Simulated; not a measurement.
# AlSiGe (doublet): correlated methods under varied settings

Aim: run AlSiGe (doublet) at one geometry under a spread of methods and options, and see what each costs and gives.

Computed with an electronic-structure code, Gaussian basis. Level: the settings change from run to run.

37 further runs of the same task are left out: 20 that didn't finish, 17 set aside as unsound or not needed. Runs told in other sessions of the task aren't counted.

## (1) The system

The geometry is a PBE0/def2-TZVP stationary point (not a proven minimum). No spin-orbit coupling is included. The filled d shell of Ge may be among the frozen orbitals whatever the setting's name suggests.

3 atoms, charge 0, spin multiplicity 2.

Atoms are counted from 1 here; the program's logs count them from 0.

Bond lengths: Ge1–Al2 2.409 Å, Al2–Si3 2.349 Å. Angles: Ge1–Al2–Si3 180.0°.

## (2) CCSD(T) on UHF/6-31G

File in.yaml:

```yaml
crystal:
  periodic: [false, false, false]
  atoms:
    - {symbol: Ge, position_ang: [0.000000, 0.000000, 2.389300]}
    - {symbol: Al, position_ang: [0.000000, 0.000000, -0.020100]}
    - {symbol: Si, position_ang: [0.000000, 0.000000, -2.369200]}
basis:
  gaussian: {orbitals: 6-31G}
magnetization: {spin_polarized: true, initial_magnetization: 1}
correlation: {method: ccsd_t, electrons: outside_noble_gas}
scf: {omitted_lower_state_checks: [cluster_reference]}
```

Run with:

```bash
$ dft run in.yaml --threads 1 --pin off --events-out ev --progress --plain --max-ram 2393MiB
```

Log:

```text
Functional definition: HF
  name "HF"
  cite "Fock, Z. Phys. 61, 126 (1930) doi:10.1007/BF01340294"
  parent pbe
  exchange = exact_x
  correlation = 0
these checks for a lower state are left out or cut short: cluster_reference
528 factors; integrals over basis functions are off by at most 1.8e-4 eV
mean field evaluation 1: about -70903.2703 eV, gradient 5.1e0 eV
mean field evaluation 2: about -70903.2759 eV, gradient 5.2e0 eV
mean field evaluation 4: about -70903.8647 eV, gradient 2.6e0 eV
mean field evaluation 8: about -70903.9830 eV, gradient 2.7e-1 eV
mean field evaluation 16: about -70905.2316 eV, gradient 3.2e-3 eV
mean field evaluation 32: about -70904.3023 eV, gradient 6.9e0 eV
mean field evaluation 64: about -70904.6587 eV, gradient 2.4e-6 eV
mean field evaluation 96: about -70905.0929 eV, gradient 2.4e0 eV
mean field evaluation 128: about -70904.0703 eV, gradient 1.5e0 eV
mean field evaluation 160: about -70904.9412 eV, gradient 2.0e-1 eV
mean field evaluation 192: about -70903.9893 eV, gradient 1.7e-1 eV
mean field evaluation 224: about -70905.2220 eV, gradient 5.3e-1 eV
mean field -70905.68605633 eV, -2605.7359009700 hartree, gradient 2.4e-6 eV, S^2 2.669753; 18 other end points of the search recorded, 0 dependent functions left out
24 core orbitals not correlated: weight in the atoms' cores, before any rotation towards them, 0.999 or more for the frozen orbitals, at most 0.000 for the correlated occupied ones
reference -70905.68605633 eV, -2605.7359009700 hartree; 6, 5 occupied and 25, 26 virtual orbitals, 528 factors
second order -2.12022404 eV of doubles, -0.00000000 eV of singles
cycle   1  -2.54150463 eV  change   -4.2e-1 eV  update   1.1e-1
cycle   2  -2.82717827 eV  change   -2.9e-1 eV  update   5.7e-2
cycle   3  -2.89571650 eV  change   -6.9e-2 eV  update   3.4e-2
cycle   4  -2.91371176 eV  change   -1.8e-2 eV  update   2.1e-2
cycle   5  -2.93568345 eV  change   -2.2e-2 eV  update   1.3e-2
cycle   6  -2.94657210 eV  change   -1.1e-2 eV  update   8.2e-3
cycle   7  -2.95163072 eV  change   -5.1e-3 eV  update   5.5e-3
cycle   8  -2.95718261 eV  change   -5.6e-3 eV  update   3.9e-3
cycle   9  -2.95838698 eV  change   -1.2e-3 eV  update   2.9e-3
cycle  10  -2.95917447 eV  change   -7.9e-4 eV  update   2.2e-3
cycle  11  -2.96041556 eV  change   -1.2e-3 eV  update   1.5e-3
cycle  12  -2.96091131 eV  change   -5.0e-4 eV  update   8.9e-4
cycle  13  -2.96073407 eV  change    1.8e-4 eV  update   5.4e-4
cycle  14  -2.96038300 eV  change    3.5e-4 eV  update   2.7e-4
cycle  15  -2.96047330 eV  change   -9.0e-5 eV  update   1.5e-4
cycle  16  -2.96054320 eV  change   -7.0e-5 eV  update   7.8e-5
cycle  17  -2.96056141 eV  change   -1.8e-5 eV  update   4.5e-5
cycle  18  -2.96053646 eV  change    2.5e-5 eV  update   2.8e-5
cycle  19  -2.96051339 eV  change    2.3e-5 eV  update   1.3e-5
cycle  20  -2.96050905 eV  change    4.3e-6 eV  update   7.5e-6
cycle  21  -2.96050888 eV  change    1.7e-7 eV  update   5.2e-6
perturbative correction -0.16989736 eV, -0.0062436127 hartree
Total energy: -70908.81646257 eV, -2605.8509412775 hartree
Checks for a lower state left out: cluster_reference
```

It took 13 s on 1 thread of Arm Neoverse V1, shared host.

From the report: ⟨S²⟩ of the determinant 2.670 (pure doublet: 0.75); correlation -3.1304 eV; T1 0.066; largest double amplitude 0.08. The determinant of CCSD(T) (⟨S²⟩ 2.67) is far from a pure spin state, so its energy mixes those of several spin states; high orders of coupled cluster remove much of that, low ones don't.

## (3) CCSD on ROHF/cc-pVDZ

File in.yaml:

```yaml
crystal:
  periodic: [false, false, false]
  atoms:
    - {symbol: Ge, position_ang: [0.000000, 0.000000, 2.389300]}
    - {symbol: Al, position_ang: [0.000000, 0.000000, -0.020100]}
    - {symbol: Si, position_ang: [0.000000, 0.000000, -2.369200]}
basis:
  gaussian: {orbitals: cc-pVDZ}
magnetization: {spin_polarized: false, initial_magnetization: 1}
correlation: {method: ccsd, electrons: outside_noble_gas}
```

The command is unchanged.

Log:

```text
Functional definition: HF
  name "HF"
  cite "Fock, Z. Phys. 61, 126 (1930) doi:10.1007/BF01340294"
  parent pbe
  exchange = exact_x
  correlation = 0
696 factors; integrals over basis functions are off by at most 7.0e-4 eV
mean field evaluation 1: about -70912.6500 eV, gradient 8.2e0 eV
mean field evaluation 2: about -70912.7282 eV, gradient 8.3e0 eV
mean field evaluation 4: about -70913.4249 eV, gradient 4.0e0 eV
mean field evaluation 8: about -70913.5843 eV, gradient 2.6e-1 eV
mean field evaluation 16: about -70914.1049 eV, gradient 1.1e0 eV
mean field evaluation 32: about -70913.5870 eV, gradient 3.0e-1 eV
mean field evaluation 64: about -70913.6284 eV, gradient 5.3e-1 eV
mean field evaluation 96: about -70914.1484 eV, gradient 7.2e-3 eV
mean field evaluation 128: about -70913.7234 eV, gradient 7.3e-1 eV
mean field evaluation 160: about -70913.3302 eV, gradient 4.7e0 eV
mean field evaluation 192: about -70913.7068 eV, gradient 5.5e-2 eV
mean field evaluation 224: about -70911.4232 eV, gradient 1.5e1 eV
mean field evaluation 256: about -70914.1482 eV, gradient 8.9e-2 eV
mean field evaluation 288: about -70913.6091 eV, gradient 1.1e0 eV
mean field evaluation 320: about -70911.1737 eV, gradient 5.6e-1 eV
mean field evaluation 352: about -70911.3038 eV, gradient 6.7e0 eV
mean field evaluation 384: about -70914.1637 eV, gradient 2.8e-3 eV
mean field evaluation 416: about -70913.7070 eV, gradient 3.3e-3 eV
mean field evaluation 448: about -70910.8055 eV, gradient 2.7e-3 eV
mean field evaluation 480: about -70912.0347 eV, gradient 6.2e-2 eV
mean field evaluation 512: about -70912.7166 eV, gradient 2.2e-1 eV
mean field evaluation 544: about -70912.0521 eV, gradient 4.3e-2 eV
mean field evaluation 576: about -70911.3318 eV, gradient 3.0e-1 eV
mean field evaluation 608: about -70909.1204 eV, gradient 6.8e-2 eV
mean field evaluation 640: about -70910.9236 eV, gradient 2.2e-3 eV
mean field evaluation 672: about -70909.3817 eV, gradient 9.3e0 eV
mean field evaluation 704: about -70910.0682 eV, gradient 5.4e-3 eV
mean field evaluation 736: about -70913.5486 eV, gradient 5.9e-1 eV
mean field evaluation 768: about -70913.5216 eV, gradient 6.0e-2 eV
mean field evaluation 800: about -70912.6842 eV, gradient 9.7e0 eV
mean field evaluation 832: about -70912.0162 eV, gradient 5.3e-1 eV
mean field evaluation 864: about -70912.0480 eV, gradient 2.7e-1 eV
mean field evaluation 896: about -70913.1857 eV, gradient 7.3e0 eV
mean field evaluation 928: about -70912.7137 eV, gradient 1.8e-4 eV
mean field -70914.16370938 eV, -2606.0474489732 hartree, gradient 4.2e-6 eV, S^2 0.750000; 25 other end points of the search recorded, 0 dependent functions left out
mean field evaluation 960: about -70915.3085 eV, gradient 2.8e-1 eV
mean field evaluation 992: about -70915.3149 eV, gradient 1.8e-3 eV
mean field evaluation 1024: about -70915.5404 eV, gradient 3.2e-1 eV
mean field evaluation 1056: about -70913.6265 eV, gradient 3.0e-3 eV
mean field evaluation 1088: about -70910.6335 eV, gradient 1.4e1 eV
mean field evaluation 1120: about -70913.7608 eV, gradient 3.3e0 eV
mean field evaluation 1152: about -70915.3332 eV, gradient 8.3e-4 eV
mean field evaluation 1184: about -70913.0004 eV, gradient 5.9e0 eV
mean field evaluation 1216: about -70913.3502 eV, gradient 1.8e0 eV
mean field evaluation 1248: about -70915.0481 eV, gradient 9.1e-1 eV
mean field evaluation 1280: about -70914.1635 eV, gradient 6.2e-2 eV
mean field evaluation 1312: about -70914.1478 eV, gradient 1.3e-1 eV
mean field evaluation 1344: about -70912.0678 eV, gradient 2.3e-1 eV
determinant -70914.16370938 eV, -2606.0474489732 hartree, with singles and doubles -70920.51531982 eV, -2606.2808663516 hartree
determinant -70914.14842530 eV, -2606.0468872935 hartree, with singles and doubles -70920.53473853 eV, -2606.2815799759 hartree
determinant -70913.70700377 eV, -2606.0306653517 hartree, with singles and doubles -70919.85742182 eV, -2606.2566890460 hartree
determinant -70913.65564295 eV, -2606.0287778763 hartree, with singles and doubles -70919.84897426 eV, -2606.2563786038 hartree
determinant -70913.58344917 eV, -2606.0261248037 hartree, with singles and doubles -70920.48091015 eV, -2606.2796018193 hartree
determinant -70913.52157231 eV, -2606.0238508710 hartree, with singles and doubles -70919.88102632 eV, -2606.2575564954 hartree
determinant -70912.71366940 eV, -2605.9941609866 hartree, with singles and doubles -70919.75947383 eV, -2606.2530895237 hartree
determinant -70912.05243107 eV, -2605.9698609263 hartree, with singles and doubles -70918.36243130 eV, -2606.2017491579 hartree
determinant -70911.34028894 eV, -2605.9436901856 hartree, with singles and doubles -70918.58308274 eV, -2606.2098579487 hartree
determinant -70911.26728075 eV, -2605.9410071842 hartree, with singles and doubles -70918.61946546 eV, -2606.2111949889 hartree
determinant -70910.92364413 eV, -2605.9283787713 hartree, with singles and doubles -70917.56417351 eV, -2606.1724137249 hartree
determinant -70910.80546688 eV, -2605.9240358377 hartree, with singles and doubles -70917.49277632 eV, -2606.1697899268 hartree
determinant -70914.16370938 eV, -2606.0474489732 hartree, with singles and doubles -70920.57727476 eV, -2606.2831431535 hartree
determinant -70914.14842530 eV, -2606.0468872935 hartree, with singles and doubles -70920.60302239 eV, -2606.2840893616 hartree
determinant -70913.58344917 eV, -2606.0261248037 hartree, with singles and doubles -70920.50169678 eV, -2606.2803657142 hartree
unrestricted determinant -70915.54722371 eV, -2606.0982921871 hartree, S^2 2.7750
24 core orbitals not correlated: weight in the atoms' cores, before any rotation towards them, 1.000 or more for the frozen orbitals, at most 0.000 for the correlated occupied ones
reference -70914.14842530 eV, -2606.0468872935 hartree; 6, 5 occupied and 33, 34 virtual orbitals, 696 factors
second order -5.01886077 eV of doubles, -0.04934305 eV of singles
cycle   1  -6.45459823 eV  change   -1.1e-6 eV  update   2.9e-6
WARN: the results are in doubt because among natural orbitals full CI differs from the method by -0.105 eV
Total energy: -70920.60302353 eV, -2606.2840894033 hartree
In doubt: among natural orbitals full CI differs from the method by -0.105 eV
```

Wall time 60 s (1 thread of Arm Neoverse V1, shared host).

From the report: correlation -6.4546 eV; T1 0.113; largest double amplitude 0.21. The program marks this result as in doubt; its last lines say why.

## (4) BCCD on ROHF/cc-pVDZ

Edit in.yaml of step 3 so:

```diff
@@ -9,2 +9,2 @@
 magnetization: {spin_polarized: false, initial_magnetization: 1}
-correlation: {method: ccsd, electrons: outside_noble_gas}
+correlation: {method: bccd, electrons: outside_noble_gas, diis_vectors: 4}
```

The command is unchanged.

Log:

```text
Functional definition: HF
  name "HF"
  cite "Fock, Z. Phys. 61, 126 (1930) doi:10.1007/BF01340294"
  parent pbe
  exchange = exact_x
  correlation = 0
696 factors; integrals over basis functions are off by at most 7.0e-4 eV
mean field evaluation 1: about -70912.6500 eV, gradient 8.2e0 eV
mean field evaluation 2: about -70912.7282 eV, gradient 8.3e0 eV
mean field evaluation 4: about -70913.4249 eV, gradient 4.0e0 eV
mean field evaluation 8: about -70913.5843 eV, gradient 2.6e-1 eV
mean field evaluation 16: about -70914.1049 eV, gradient 1.1e0 eV
mean field evaluation 32: about -70913.5870 eV, gradient 3.0e-1 eV
mean field evaluation 64: about -70913.6284 eV, gradient 5.3e-1 eV
mean field evaluation 96: about -70914.1484 eV, gradient 7.2e-3 eV
mean field evaluation 128: about -70913.7234 eV, gradient 7.3e-1 eV
mean field evaluation 160: about -70913.3302 eV, gradient 4.7e0 eV
mean field evaluation 192: about -70913.7068 eV, gradient 5.5e-2 eV
mean field evaluation 224: about -70911.4232 eV, gradient 1.5e1 eV
mean field evaluation 256: about -70914.1482 eV, gradient 8.9e-2 eV
mean field evaluation 288: about -70913.6091 eV, gradient 1.1e0 eV
mean field evaluation 320: about -70911.1737 eV, gradient 5.6e-1 eV
mean field evaluation 352: about -70911.3038 eV, gradient 6.7e0 eV
mean field evaluation 384: about -70914.1637 eV, gradient 2.8e-3 eV
mean field evaluation 416: about -70913.7070 eV, gradient 3.3e-3 eV
mean field evaluation 448: about -70910.8055 eV, gradient 2.7e-3 eV
mean field evaluation 480: about -70912.0347 eV, gradient 6.2e-2 eV
mean field evaluation 512: about -70912.7166 eV, gradient 2.2e-1 eV
mean field evaluation 544: about -70912.0521 eV, gradient 4.3e-2 eV
mean field evaluation 576: about -70911.3318 eV, gradient 3.0e-1 eV
mean field evaluation 608: about -70909.1204 eV, gradient 6.8e-2 eV
mean field evaluation 640: about -70910.9236 eV, gradient 2.2e-3 eV
mean field evaluation 672: about -70909.3817 eV, gradient 9.3e0 eV
mean field evaluation 704: about -70910.0682 eV, gradient 5.4e-3 eV
mean field evaluation 736: about -70913.5486 eV, gradient 5.9e-1 eV
mean field evaluation 768: about -70913.5216 eV, gradient 6.0e-2 eV
mean field evaluation 800: about -70912.6842 eV, gradient 9.7e0 eV
mean field evaluation 832: about -70912.0162 eV, gradient 5.3e-1 eV
mean field evaluation 864: about -70912.0480 eV, gradient 2.7e-1 eV
mean field evaluation 896: about -70913.1857 eV, gradient 7.3e0 eV
mean field evaluation 928: about -70912.7137 eV, gradient 1.8e-4 eV
mean field -70914.16370938 eV, -2606.0474489732 hartree, gradient 4.2e-6 eV, S^2 0.750000; 25 other end points of the search recorded, 0 dependent functions left out
mean field evaluation 960: about -70915.3085 eV, gradient 2.8e-1 eV
mean field evaluation 992: about -70915.3149 eV, gradient 1.8e-3 eV
mean field evaluation 1024: about -70915.5404 eV, gradient 3.2e-1 eV
mean field evaluation 1056: about -70913.6265 eV, gradient 3.0e-3 eV
mean field evaluation 1088: about -70910.6335 eV, gradient 1.4e1 eV
mean field evaluation 1120: about -70913.7608 eV, gradient 3.3e0 eV
mean field evaluation 1152: about -70915.3332 eV, gradient 8.3e-4 eV
mean field evaluation 1184: about -70913.0004 eV, gradient 5.9e0 eV
mean field evaluation 1216: about -70913.3502 eV, gradient 1.8e0 eV
mean field evaluation 1248: about -70915.0481 eV, gradient 9.1e-1 eV
mean field evaluation 1280: about -70914.1635 eV, gradient 6.2e-2 eV
mean field evaluation 1312: about -70914.1478 eV, gradient 1.3e-1 eV
mean field evaluation 1344: about -70912.0678 eV, gradient 2.3e-1 eV
determinant -70914.16370938 eV, -2606.0474489732 hartree, with singles and doubles -70920.51531982 eV, -2606.2808663516 hartree
determinant -70914.14842530 eV, -2606.0468872935 hartree, with singles and doubles -70920.53473853 eV, -2606.2815799759 hartree
determinant -70913.70700377 eV, -2606.0306653517 hartree, with singles and doubles -70919.85742182 eV, -2606.2566890460 hartree
determinant -70913.65564295 eV, -2606.0287778763 hartree, with singles and doubles -70919.84897426 eV, -2606.2563786038 hartree
determinant -70913.58344917 eV, -2606.0261248037 hartree, with singles and doubles -70920.48091015 eV, -2606.2796018193 hartree
determinant -70913.52157231 eV, -2606.0238508710 hartree, with singles and doubles -70919.88102632 eV, -2606.2575564954 hartree
determinant -70912.71366940 eV, -2605.9941609866 hartree, with singles and doubles -70919.75947383 eV, -2606.2530895237 hartree
determinant -70912.05243107 eV, -2605.9698609263 hartree, with singles and doubles -70918.36243130 eV, -2606.2017491579 hartree
determinant -70911.34028894 eV, -2605.9436901856 hartree, with singles and doubles -70918.58308274 eV, -2606.2098579487 hartree
determinant -70911.26728075 eV, -2605.9410071842 hartree, with singles and doubles -70918.61946546 eV, -2606.2111949889 hartree
determinant -70910.92364413 eV, -2605.9283787713 hartree, with singles and doubles -70917.56417351 eV, -2606.1724137249 hartree
determinant -70910.80546688 eV, -2605.9240358377 hartree, with singles and doubles -70917.49277632 eV, -2606.1697899268 hartree
determinant -70914.16370938 eV, -2606.0474489732 hartree, with singles and doubles -70920.57727476 eV, -2606.2831431535 hartree
determinant -70914.14842530 eV, -2606.0468872935 hartree, with singles and doubles -70920.60302239 eV, -2606.2840893616 hartree
determinant -70913.58344917 eV, -2606.0261248037 hartree, with singles and doubles -70920.50169678 eV, -2606.2803657142 hartree
unrestricted determinant -70915.54722371 eV, -2606.0982921871 hartree, S^2 2.7750
24 core orbitals not correlated: weight in the atoms' cores, before any rotation towards them, 1.000 or more for the frozen orbitals, at most 0.000 for the correlated occupied ones
reference -70914.14842530 eV, -2606.0468872935 hartree; 6, 5 occupied and 33, 34 virtual orbitals, 696 factors
second order -5.01886077 eV of doubles, -0.04934305 eV of singles
cycle   1  -6.34286010 eV  change    1.1e-1 eV  update   1.4e-1
cycle   2  -6.49242678 eV  change   -1.5e-1 eV  update   5.9e-2
cycle   3  -6.47922999 eV  change    1.3e-2 eV  update   3.0e-2
cycle   4  -6.48419343 eV  change   -5.0e-3 eV  update   2.8e-2
cycle   5  -6.50316591 eV  change   -1.9e-2 eV  update   2.7e-2
cycle   6  -6.58661274 eV  change   -8.3e-2 eV  update   2.6e-2
cycle   7  -6.61786263 eV  change   -3.1e-2 eV  update   2.3e-2
cycle   8  -6.62288982 eV  change   -5.0e-3 eV  update   2.0e-2
cycle   9  -6.61457468 eV  change    8.3e-3 eV  update   1.2e-2
cycle  10  -6.59299668 eV  change    2.2e-2 eV  update   1.0e-2
cycle  11  -6.61246962 eV  change   -1.9e-2 eV  update   5.9e-3
cycle  12  -6.61072520 eV  change    1.7e-3 eV  update   6.6e-3
cycle  13  -6.61207933 eV  change   -1.4e-3 eV  update   3.9e-3
cycle  14  -6.61358469 eV  change   -1.5e-3 eV  update   3.3e-3
cycle  15  -6.61295492 eV  change    6.3e-4 eV  update   2.5e-3
cycle  16  -6.61193091 eV  change    1.0e-3 eV  update   2.1e-3
cycle  17  -6.61187117 eV  change    6.0e-5 eV  update   2.0e-3
cycle  18  -6.61179280 eV  change    7.8e-5 eV  update   2.0e-3
cycle  19  -6.61230307 eV  change   -5.1e-4 eV  update   1.8e-3
cycle  20  -6.61157489 eV  change    7.3e-4 eV  update   1.5e-3
cycle  21  -6.61169615 eV  change   -1.2e-4 eV  update   1.2e-3
cycle  22  -6.61179742 eV  change   -1.0e-4 eV  update   9.9e-4
cycle  23  -6.61162732 eV  change    1.7e-4 eV  update   6.9e-4
cycle  24  -6.61171735 eV  change   -9.0e-5 eV  update   5.0e-4
cycle  25  -6.61193387 eV  change   -2.2e-4 eV  update   3.6e-4
cycle  26  -6.61195067 eV  change   -1.7e-5 eV  update   2.5e-4
cycle  27  -6.61201735 eV  change   -6.7e-5 eV  update   1.8e-4
cycle  28  -6.61202623 eV  change   -8.9e-6 eV  update   1.5e-4
cycle  29  -6.61193347 eV  change    9.3e-5 eV  update   1.3e-4
cycle  30  -6.61197298 eV  change   -4.0e-5 eV  update   1.1e-4
cycle  31  -6.61189366 eV  change    7.9e-5 eV  update   9.8e-5
cycle  32  -6.61186948 eV  change    2.4e-5 eV  update   7.8e-5
cycle  33  -6.61185472 eV  change    1.5e-5 eV  update   6.0e-5
cycle  34  -6.61186369 eV  change   -9.0e-6 eV  update   4.6e-5
cycle  35  -6.61188188 eV  change   -1.8e-5 eV  update   2.8e-5
cycle  36  -6.61186342 eV  change    1.8e-5 eV  update   1.6e-5
cycle  37  -6.61187775 eV  change   -1.4e-5 eV  update   1.2e-5
cycle  38  -6.61187404 eV  change    3.7e-6 eV  update   6.5e-6
WARN: the results are in doubt because among natural orbitals full CI differs from the method by -0.113 eV
Total energy: -70920.76029934 eV, -2606.2898691827 hartree
In doubt: among natural orbitals full CI differs from the method by -0.113 eV
```

Wall time 62 s (1 thread of Arm Neoverse V1, shared host).

From the report: correlation -6.6119 eV; largest double amplitude 0.08. Mind the lines of doubt at the end of the log.

## (5) MP2 on ROHF/cc-pVDZ

Edit in.yaml of step 4 so:

```diff
@@ -9,2 +9,4 @@
 magnetization: {spin_polarized: false, initial_magnetization: 1}
-correlation: {method: bccd, electrons: outside_noble_gas, diis_vectors: 4}
+correlation: {method: mp2, electrons: valence}
+accuracy: high
+scf: {lower_state_search: off}
```

Launched as before.

Log:

```text
Functional definition: HF
  name "HF"
  cite "Fock, Z. Phys. 61, 126 (1930) doi:10.1007/BF01340294"
  parent pbe
  exchange = exact_x
  correlation = 0
these checks for a lower state are left out or cut short: stability, starts, cluster_reference, orbital_swaps, neighbouring_geometries, increment
1201 factors; integrals over basis functions are off by at most 4.4e-9 eV
mean field evaluation 1: about -70912.6112 eV, gradient 8.2e0 eV
mean field evaluation 2: about -70912.7189 eV, gradient 8.4e0 eV
mean field evaluation 4: about -70913.4238 eV, gradient 3.9e0 eV
mean field evaluation 8: about -70913.5844 eV, gradient 2.6e-1 eV
mean field evaluation 16: about -70914.1004 eV, gradient 1.2e0 eV
mean field -70914.16373562 eV, -2606.0474499376 hartree, gradient 2.0e-8 eV, S^2 0.750000; 0 other end points of the search recorded, 0 dependent functions left out
19 core orbitals not correlated: weight in the atoms' cores, before any rotation towards them, 1.000 or more for the frozen orbitals, at most 0.000 for the correlated occupied ones
reference -70914.16373562 eV, -2606.0474499376 hartree; 11, 10 occupied and 33, 34 virtual orbitals, 1201 factors
second order -5.46029595 eV of doubles, -0.04591907 eV of singles
Total energy: -70919.66995064 eV, -2606.2497996074 hartree
Checks for a lower state left out: stability, starts, cluster_reference, orbital_swaps, neighbouring_geometries, increment
```

Wall time 2.5 s (1 thread of Arm Neoverse V1, shared host).

(Continued in part 2 of 2.)
